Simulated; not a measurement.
# SrNbO3 (100): surface energy and levels, part 2 of 2

The task, for SrNbO3: cut the (100) surface, relax it and get its surface energy and levels.

DFT PBE, scalar-relativistic, plane waves, PAW. Earlier steps stand in the parts before.

## 4. Relaxing the (100) slab

Contents of input.yaml:

```yaml
crystal:
  lattice:
    - [4.0620493124, 0.0, 0.0]
    - [0.0, 4.0620493124, 0.0]
    - [0.0, 0.0, 21.0930739685]
  atoms:
    - { symbol: Sr, position: [0.5, 0.5, 0.3555669511] }
    - { symbol: O, position: [0.0, 0.0, 0.3555669511] }
    - { symbol: Nb, position: [0.0, 0.0, 0.4518556504] }
    - { symbol: O, position: [0.5, 0.0, 0.4518556504] }
    - { symbol: O, position: [0.0, 0.5, 0.4518556504] }
    - { symbol: Sr, position: [0.5, 0.5, 0.5481443496] }
    - { symbol: O, position: [0.0, 0.0, 0.5481443496] }
    - { symbol: Nb, position: [0.0, 0.0, 0.6444330489] }
    - { symbol: O, position: [0.5, 0.0, 0.6444330489] }
    - { symbol: O, position: [0.0, 0.5, 0.6444330489] }
basis:
  ecutwfc: 420
kpoints:
  mp_grid: { grid: [9, 9, 1] }
hamiltonian:
  xc: pbe
scf:
  occupations: { method: gaussian, width: 0.1 }
output:
  forces: true
  eigenvalues: true
  write_density: true
  write_potential: true
  elf: true
  volumetric_format: npy
relax:
  adjacent_minimum: "off"
  f_tol: 0.02
  max_steps: 60
efield:
  axis: 3
  dipole_correction: true
```

Run with:

```
> dft run input.yaml --threads 1 --pin off --max-ram 2560MiB --backend cpu --events-out ev --progress --plain --runs-dir out
```

Log:

```text
Warning: RAYON_NUM_THREADS=1 ignored (pool sized by the plan → 1); use --threads N
Engine: dft, x86_64-unknown-linux-gnu
Pseudopotentials: kind: paw
Pseudopotential: Sr, paw, valence charge 10, recommended cutoff 420 eV (normal), Sr.paw
Pseudopotential: O, paw, valence charge 6, recommended cutoff 420 eV (normal), O.paw
Pseudopotential: Nb, paw, valence charge 13, recommended cutoff 420 eV (normal), Nb.paw
Functional definition: PBE
  parameter kappa = 0.804
  parameter beta = 0.06672455060314922
  exchange = pbe_x(kappa = kappa, mu = beta*pi^2/3)
  correlation = pbe_c(beta = beta)
Crystal: 10 atoms, lattice volume = 348.041 Å³
Basis set: ecut = 420 eV, 6815 PW (Γ), exchange–correlation on 60×60×288 points (8 copies of the dense FFT grid, shifted against one another)
Bands: 51, of which v1, the nominal top of the filled ones, is band 41 counted from 1 (40 counted from 0)
Symmetry: 8 space group operations
Space group: P4mm (ITA 99), of the structure as read, at distance tolerance 7.0e-5 Å
k-points: 15 of 81
Non-local potential: Sr, projectors of the file, l = 0: 3, l = 1: 2, l = 2: 2
Non-local potential: O, projectors of the file, l = 0: 2, l = 1: 2, l = 2: 1
Non-local potential: Nb, projectors of the file, l = 0: 3, l = 1: 2, l = 2: 2, l = 3: 1
PAW form: soft (Blöchl's): semilocal exchange-correlation on the pseudo side does not see the compensation charge
PAW one-centre angular grid: Sr, 110 points (default); XC on 64 Gauss nodes
PAW one-centre angular grid: O, 110 points (default); XC on 64 Gauss nodes
PAW one-centre angular grid: Nb, 590 points (default); XC on 64 Gauss nodes
Initial density: superposition of atomic densities (neutral atoms: chi_scale 0, normalization atom), corrected by the library's trained network
Initial wavefunctions: pseudopotential atomic-orbital guess
Functional: x = pbe(κ = 0.804, μ = 0.2195149727645171), c = pbe(β = 0.06672455060314922)
SCF iter   1: F=—  HF=-19608.640684 eV  |F-HF|=—  |Δ(HF+E_count)|=         —  Δρ=3.51e-3  dr2=3.37e-1  ethr=1.77e-3  p=-0.101 e·Å  D=-5.23e-2 V/Å  ΔV_dip=1.10 eV  dr2_dipole=1.70e-1  V_vac-E_F(+/−)=3.19/2.08 eV  ⟨swp⟩=13.5  Hψ=4425  notcnv=0
efield: sawtooth ramp at fractional position 0.9500 (placed from the atoms, in the widest stretch of the axis that holds none; the zero of the levels goes with the place), width 0.1000; the density the first Hamiltonian is built on has a dipole p = -0.101 e·Å; the dipole correction subtracts the counter field D = -5.23e-2 V/Å, which shifts the + side's vacuum level by +1.10 eV against the − side's; the planar-averaged density in the ramp window peaks in size at 6.6e-5 e/Å³
preconditioner: auto → LDOS  [metal: Δε(μ)=0.054 eV  Ē_g=12.107 eV  σ=0.100 eV  W_gap=0.30  n_scr=50 (ndim 8)  ℏωp=15.7 eV  f_vac=0.557  D(μ)=2.68/eV (n_scr^D=6)  β→1.0]
SCF iter   2: F=—  HF=-19608.677931 eV  |F-HF|=—  |Δ(HF+E_count)|=   3.72e-2  Δρ=6.80e-3  dr2=7.48e-1  ethr=4.11e-4  p=0.023 e·Å  D=1.17e-2 V/Å  ΔV_dip=-0.25 eV  dr2_dipole=2.15e-1  V_vac-E_F(+/−)=1.94/2.19 eV  ⟨swp⟩=3.3  Hψ=1333  notcnv=0  defer=37
SCF iter   3: F=—  HF=-19608.628109 eV  |F-HF|=—  |Δ(HF+E_count)|=   4.98e-2  Δρ=2.19e-3  dr2=6.82e-2  ethr=4.11e-4  p=-0.011 e·Å  D=-5.71e-3 V/Å  ΔV_dip=0.12 eV  dr2_dipole=9.08e-3  V_vac-E_F(+/−)=2.30/2.18 eV  ⟨swp⟩=2.1  Hψ=990  notcnv=0  defer=37
SCF iter   4: F=—  HF=-19608.625484 eV  |F-HF|=—  |Δ(HF+E_count)|=   2.63e-3  Δρ=1.49e-3  dr2=1.03e-2  ethr=8.32e-5  p=-0.008 e·Å  D=-3.98e-3 V/Å  ΔV_dip=0.08 eV  dr2_dipole=5.13e-4  V_vac-E_F(+/−)=2.32/2.23 eV  ⟨swp⟩=2.1  Hψ=1130  notcnv=0  defer=18
SCF iter   5: F=—  HF=-19608.624149 eV  |F-HF|=—  |Δ(HF+E_count)|=   1.33e-3  Δρ=3.75e-4  dr2=7.64e-4  ethr=1.26e-5  p=-0.005 e·Å  D=-2.48e-3 V/Å  ΔV_dip=0.05 eV  dr2_dipole=1.41e-5  V_vac-E_F(+/−)=2.30/2.24 eV  ⟨swp⟩=2.0  Hψ=1167  notcnv=0  defer=18
SCF iter   6: F=—  HF=-19608.624466 eV  |F-HF|=—  |Δ(HF+E_count)|=   3.16e-4  Δρ=1.04e-4  dr2=9.11e-5  ethr=9.32e-7  p=-0.005 e·Å  D=-2.69e-3 V/Å  ΔV_dip=0.06 eV  dr2_dipole=1.42e-5  V_vac-E_F(+/−)=2.30/2.24 eV  ⟨swp⟩=2.0  Hψ=1082  notcnv=0  defer=18
SCF iter   7: F=—  HF=-19608.624501 eV  |F-HF|=—  |Δ(HF+E_count)|=   3.51e-5  Δρ=1.44e-4  dr2=1.18e-4  ethr=1.11e-7  p=-0.004 e·Å  D=-2.22e-3 V/Å  ΔV_dip=0.05 eV  dr2_dipole=1.80e-5  V_vac-E_F(+/−)=2.31/2.26 eV  ⟨swp⟩=2.2  Hψ=1150  notcnv=0  defer=18
SCF iter   8: F=—  HF=-19608.624500 eV  |F-HF|=—  |Δ(HF+E_count)|=   1.05e-6  Δρ=4.79e-5  dr2=2.58e-5  ethr=1.11e-7  p=-0.002 e·Å  D=-1.26e-3 V/Å  ΔV_dip=0.03 eV  dr2_dipole=1.61e-5  V_vac-E_F(+/−)=2.30/2.27 eV  ⟨swp⟩=2.2  Hψ=1039  notcnv=0  defer=18
SCF iter   9: F=—  HF=-19608.624510 eV  |F-HF|=—  |Δ(HF+E_count)|=   9.82e-6  Δρ=6.62e-5  dr2=1.61e-5  ethr=1.22e-8  p=-0.001 e·Å  D=-4.59e-4 V/Å  ΔV_dip=0.01 eV  dr2_dipole=2.62e-7  V_vac-E_F(+/−)=2.30/2.29 eV  ⟨swp⟩=27.0  Hψ=9358  notcnv=0
SCF iter  10: F=-19608.624508 eV  HF=-19608.624509 eV  |F-HF|=1.02e-6  |Δ(HF+E_count)|=   1.04e-6  Δρ=1.33e-5  dr2=2.18e-6  ethr=1.22e-8  p=-0.001 e·Å  D=-3.42e-4 V/Å  ΔV_dip=0.01 eV  dr2_dipole=4.73e-9  V_vac-E_F(+/−)=2.30/2.29 eV  ⟨swp⟩=18.0  Hψ=7577  notcnv=0
WARN: efield: at this solve's end the planar-averaged density reaches 1.31e-4 e/Å³ inside the ramp window [0.9026, 0.0974] (bound 1e-5 e/Å³); the window's nearer edge stands 5.45 Å from this solve's nearest atom along the axis. Its work functions, free energy, forces, stress, dipole, levels and responses can be off, and this figure does not tell by how much. The cell may have no vacuum along `efield.axis`. A short vacuum, a low `basis.ecutwfc` or `basis.ecutrho_ratio` and negative occupations (`scf.occupations.method`) can put density there. See the manual's quickstart, § The vacuum guard
SCF 1 converged in 10 iterations: F = -19608.624508 eV  dr2 = 2.18e-6
relax step   1: F+E_penalty+E_count = -19608.62450750 eV  Δ(F+E_penalty+E_count) = +0.000e0 eV  max|allowed force component| = 1.771e0 eV/Å  Δτ_max = 0.0000 Å  (10 SCF iters, dr2 threshold 1.00e-5 eV, accepted)
[... 15 lines left out ...]
relax step   2: F+E_penalty+E_count = -19608.85683679 eV  Δ(F+E_penalty+E_count) = -2.323e-1 eV  max|allowed force component| = 6.669e-1 eV/Å  Δτ_max = 0.1963 Å  (8 SCF iters, dr2 threshold 1.00e-4 eV, accepted)
[... 10 lines left out ...]
relax step   3: F+E_penalty+E_count = -19608.90177809 eV  Δ(F+E_penalty+E_count) = -4.494e-2 eV  max|allowed force component| = 3.962e-1 eV/Å  Δτ_max = 0.0865 Å  (6 SCF iters, dr2 threshold 2.78e-5 eV, accepted)
[... 9 lines left out ...]
relax step   4: F+E_penalty+E_count = -19608.90701892 eV  Δ(F+E_penalty+E_count) = -5.241e-3 eV  max|allowed force component| = 1.161e-1 eV/Å  Δτ_max = 0.0277 Å  (5 SCF iters, dr2 threshold 2.23e-5 eV, accepted)
[... 9 lines left out ...]
relax step   5: F+E_penalty+E_count = -19608.90774144 eV  Δ(F+E_penalty+E_count) = -7.225e-4 eV  max|allowed force component| = 3.443e-2 eV/Å  Δτ_max = 0.0051 Å  (5 SCF iters, dr2 threshold 1.16e-6 eV, accepted)
[... 11 lines left out ...]
relax step   6: F+E_penalty+E_count = -19608.90780861 eV  Δ(F+E_penalty+E_count) = -6.717e-5 eV  max|allowed force component| = 7.005e-3 eV/Å  Δτ_max = 0.0017 Å  (7 SCF iters, accepted)
WARN: The output density's exchange-correlation potential varies sharply where the density is thin. Do not read a vacuum level from v_tot or v_xc, or from such a field of the output density. On a cell that repeats whose density bears no net charge and no dipole along the vacuum's axis use v_es (v_loc + v_h of the components); under efield.dipole_correction with no amplitude use v_es + v_field, which holds any external_charges[].barrier, or the levels of the report's work_function block, which leave it out; under a non-zero efield.amplitude the vacuum is tilted and has no level; on a cell that repeats and bears such a dipole with no correction it is tilted too, and efield.dipole_correction with no amplitude gives each side of its ramp a level where efield: is served; in a cell that repeats whose density bears a net charge (total_charge, or a fill off its count) it is curved and has none; of a slab under crystal.periodic whose density bears no net charge use v_es, which has a level on each side, short of where the two are joined; of another it falls or rises all the way out and has none; of a slab beside external_charges read slab_vacuum_level instead, which it has where they leave it neutral. The grid or the basis barely resolves most such structure, and the values can differ between equally converged runs; as a rule a tighter scf.convergence.dr2_threshold does not remove it. Where the density itself ripples (under the LDA too) a higher basis.ecutwfc lessens it. The files hold the spikes' plane waves up to the density's cutoff. Files: v_tot_of_output_density and the like, and their columns of v_z.tsv (output.write_potential); v_xc_of_output_density and the like, and their columns of v_comp_z.tsv (output.write_potential_components). Measured: with its Gaussian average of σ = 0.25 Å subtracted twice, the exchange-correlation potential is over 0.1 eV at 4185 of the grid points where the equally averaged density (valence and model cores) is under 1e-3 e/Å³, and 1.77 eV at the most among them, at an averaged density of 7.2e-7 e/Å³. The input density's (outcome.potential() and, of a run that writes arrays, v_tot and v_xc) is over 0.1 eV, so measured, at 3734 points of its own thin density, 1.02 eV at the most. See output.write_potential in the manual, Limitations
SCF converged after 7 iterations
Free energy (F): -19608.907809 eV
Harris-Foulkes:  -19608.907809 eV  (|F-HF|=1.50e-8)
Internal energy: -19608.898653 eV  (E = F + TS)
E sigma→0 (E₀):  -19608.903231 eV
Entropy (-TS):   -0.009156 eV (-0.916 meV/atom)
Fermi energy:    3.974812 eV
Dipole field:    D = -0.039611 V/Å  (p = -0.076188 e·Å, saw-weighted, corrected)
Work function:   Φ+ = 2.1653 eV   Φ− = 1.3294 eV
Levels:          The Fermi level and band energies are counted from a zero that moves with the ramp; work functions are not
Vacuum region:   at the solve's end the planar-averaged density reaches 2.00e-5 e/Å³ inside the ramp window [0.9026, 0.0974] (bound 1e-5 e/Å³)
--- Per-component energies (eV) ---
  E_band       = -1096.591701
  E_kinetic    = 2329.656868
  E_local      = -57081.563897  (includes V_loc(G=0)·N_el)
  E_nonlocal   = 925.044855
  E_hartree    = 27277.029784
  E_xc         = -1142.602149
  E_vxc        = -1317.581983  (∫ρ·V_xc dr)
  E_paw        = -12481.665231  (= ΣΔE_a)
  E_vpaw       = -506.938787  (= ΣTr[D̂ρ^β])
  E_aug_tail   = 0.014595  (compensation charges beyond the density's cutoff)
  E_efield     = 0.001509  (sawtooth field / dipole correction)
  E_vefield    = 0.752786  (∫n·V_field dr)
  E_ewald      = 20565.185014
  E_smearing   = -0.009156  (= −TS)
  E_closure    = 0.000000  (closes the sum)
  Σ components = -19608.907809   (vs F -19608.907809, Δ=0.00e0)
--- Forces (eV/Å), atoms counted from 1 ---
  atom   1  Sr    -0.00000000     0.00000000    -0.00050461
  atom   2  O     -0.00000000    -0.00000000    -0.00008584
  atom   3  Nb     0.00000000    -0.00000000     0.00298184
  atom   4  O      0.00000000    -0.00000000     0.00135246
  atom   5  O     -0.00000000     0.00000000     0.00135246
  atom   6  Sr     0.00000000    -0.00000000     0.00058365
  atom   7  O     -0.00000000    -0.00000000    -0.00564803
  atom   8  Nb     0.00000000     0.00000000     0.00701322
  atom   9  O      0.00000000    -0.00000000    -0.00347930
  atom  10  O     -0.00000000     0.00000000    -0.00347930
  max |Σ_I F_I| component: 8.65e-5 eV/Å
--- Band table (eV; the first three rows and the last of 15) ---
  k-point 0: bands = ["-52.8065", "-52.7014", "-32.7105", "-32.2823", "-29.0903", "-28.9890", "-28.9795", "-28.9795", "-28.8250", "-28.8250", "-16.7783", "-16.2166", "-16.0754", "-15.9589", "-15.6133", "-14.6231", "-14.6231", "-14.5874", "-14.3168", "-14.2808", "-14.2808", "-13.8978", "-3.2197", "-2.0014", "-2.0014", "-1.6856", "-1.5905", "-1.5905", "-1.1567", "-1.1188", "-1.0290", "-1.0290", "-0.4821", "-0.4723", "-0.4723", "-0.2230", "0.0037", "0.0037", "0.1722", "0.1722", "2.7716", "3.1672", "3.3759", "3.3759", "3.9903", "4.6254", "4.6996", "4.6996", "5.4849", "6.1862", "6.3136"]
[... 3 lines left out ...]
--- Relaxed structure (6 steps of the walk, 6 accepted, 0 SCFs on fresh bases) ---
  F+E_penalty+E_count = -19608.90780861 eV   max|allowed force component| = 7.005e-3 eV/Å
  atoms:
    - { symbol: Sr, position: [0.5, 0.5, 0.36833526740005446] }
    - { symbol: O, position: [-8.5052675086481155e-19, 2.96329788899296e-37, 0.35472391724643704] }
    - { symbol: Nb, position: [-2.5730080696772954e-18, -2.666968100093664e-36, 0.44930530979516536] }
    - { symbol: O, position: [0.5, 2.96329788899296e-37, 0.4501331891631601] }
    - { symbol: O, position: [-1.7377704976716114e-18, 0.5, 0.4501331891631601] }
    - { symbol: Sr, position: [0.5, 0.5, 0.5574332897955042] }
    - { symbol: O, position: [-2.056139098409442e-18, 2.96329788899296e-37, 0.5461063244986955] }
    - { symbol: Nb, position: [-5.709578601067257e-18, 2.96329788899296e-37, 0.6387737700526456] }
    - { symbol: O, position: [0.5, 2.96329788899296e-37, 0.6406722210925891] }
    - { symbol: O, position: [-3.7942541003312026e-18, 0.5, 0.6406722210925891] }
```

Wall time 2.8 min (1 thread of Intel Xeon Platinum 8259CL at 2.50GHz (Skylake/Cascade Lake), shared host); peak memory 0.66 GiB.

The steps of the relaxation:

```
step  energy from step 1 (eV/cell)  largest force component (eV/Å)
   1                        0.0000                          1.7705
   2                       -0.2323                          0.6669
   3                       -0.2773                          0.3962
   4                       -0.2825                          0.1161
   5                       -0.2832                          0.0344
   6                       -0.2833                          0.0070
```

Step 1 is the start.

This gives work function 2.17 eV (top face), 1.33 eV (bottom face); dipole along +c -0.076 e·Å per cell.

Plane-averaged electrostatic potential energy of an electron across the slab, counted from the Fermi level:

(z (Å), V (eV)): (1.76, 1.33), (2.05, 1.33), (2.34, 1.33), (2.93, 1.32), (3.22, 1.32), (3.52, 1.32), (3.81, 1.31), (4.39, 1.29), (4.69, 1.28), (4.98, 1.26), (5.27, 1.22), (5.57, 1.16), (6.15, 0.81), (6.45, 0.30), (6.74, -0.93), (7.03, -4.83), (7.62, -16.49), (7.91, -15.25), (8.20, -9.34), (8.50, -5.46), (8.79, -6.57), (9.37, -17.53), (9.67, -16.46), (9.96, -10.09), (10.25, -3.54), (10.84, -2.39), (11.13, -7.22), (11.43, -14.15), (11.72, -17.33), (12.30, -7.38), (12.60, -4.95), (12.89, -7.77), (13.18, -14.17), (13.48, -17.32), (14.06, -6.43), (14.36, -0.87), (14.65, 1.01), (14.94, 1.69), (15.53, 2.08), (15.82, 2.13), (16.11, 2.15), (16.41, 2.16), (16.70, 2.16), (17.28, 2.16), (17.58, 2.16), (17.87, 2.17), (18.16, 2.17), (18.75, 2.17), (19.04, 2.17), (19.34, 2.17)

Density in a lattice plane of the grid's cell (edges 4.06 and 21.09 Å, at 0.000 of the third edge), which holds O and Nb.

Values in e/Å³, 12 rows by 6 columns:
```
0.00 0.00 0.00 0.00 0.00 0.00
0.00 0.00 0.00 0.00 0.00 0.00
0.00 0.00 0.00 0.00 0.00 0.00
3.52 1.07 0.64 2.41 0.64 1.07
1.20 0.41 0.12 0.14 0.12 0.41
0.71 0.29 0.15 0.23 0.15 0.29
2.50 0.71 0.42 1.19 0.42 0.71
3.73 0.72 0.06 0.02 0.06 0.72
0.00 0.00 0.00 0.00 0.00 0.00
0.00 0.00 0.00 0.00 0.00 0.00
0.00 0.00 0.00 0.00 0.00 0.00
0.00 0.00 0.00 0.00 0.00 0.00
```
Columns run along the first of these edges and rows up along the second, over one cell in 6 and 12 even steps from the bottom left corner. Atoms in the plane (fractional): O at (1.00, 0.35), Nb at (1.00, 0.45), O at (0.50, 0.45), O at (1.00, 0.55), Nb at (1.00, 0.64), O at (0.50, 0.64).

ELF in the same plane.

Ten even steps from '0' (0.00) to '9' (0.81):
```
000000
000000
000000
000000
000000
003530
479597
424842
391019
212621
179397
422622
493039
751015
000000
000000
000000
000000
000000
000000
```
Columns run along the first of these edges and rows up along the second, over one cell in 6 and 20 even steps from the bottom left corner. Atoms in the plane (fractional): O at (1.00, 0.35), Nb at (1.00, 0.45), O at (0.50, 0.45), O at (1.00, 0.55), Nb at (1.00, 0.64), O at (0.50, 0.64).

Both are smooth fields of the valence electrons: close to the nuclei they are not physical.

Outside the cores ELF peaks at 0.85 in the shell around O, 0.6 Å from O.

## 5. Surface energy and levels of (100)

The surface energy is (E_slab − N·E_bulk) / 2A, with N = 10 atoms and A = 16.50 Å².

|  | as cut | relaxed |
| --- | --- | --- |
| surface energy, mean of both faces | 1.17 J/m² | 1.03 J/m² |
| work function | 2.30 eV | 2.17 eV (top face), 1.33 eV (bottom face) |
| dipole along +c (e·Å/cell) | -0.001 | -0.076 |

Spacings of the planes, from the bottom up:

```csv
plane,atoms,"spacing to the next, as cut (Å)",relaxed (Å),change (%),rumpling (Å)
1,SrO,2.031,1.863,-8.3,0.287
2,NbO2,2.031,2.150,+5.8,0.017
3,SrO,2.031,1.862,-8.3,0.239
4,NbO2,,,,0.040
```

## 6. Summary of results

What follows sums up all 2 parts.

| quantity | value |
| --- | --- |
| surface energy, (100), cut with NbO2 on top | 1.03 J/m² |
| work function, (100), cut with NbO2 on top | 2.17 eV (top face), 1.33 eV (bottom face) |

On (100) the top spacing contracts by 8.3 %, and relaxation gains 0.138 J/m² a face. Inner planes relax by over 3 % too, so the slab is too thin to hold a bulk-like region. In some runs the vacuum holds more charge than the dipole correction wants, so vacuum levels can be off. Spin polarisation is off in the runs that give these values; a magnetic solution could lie lower.
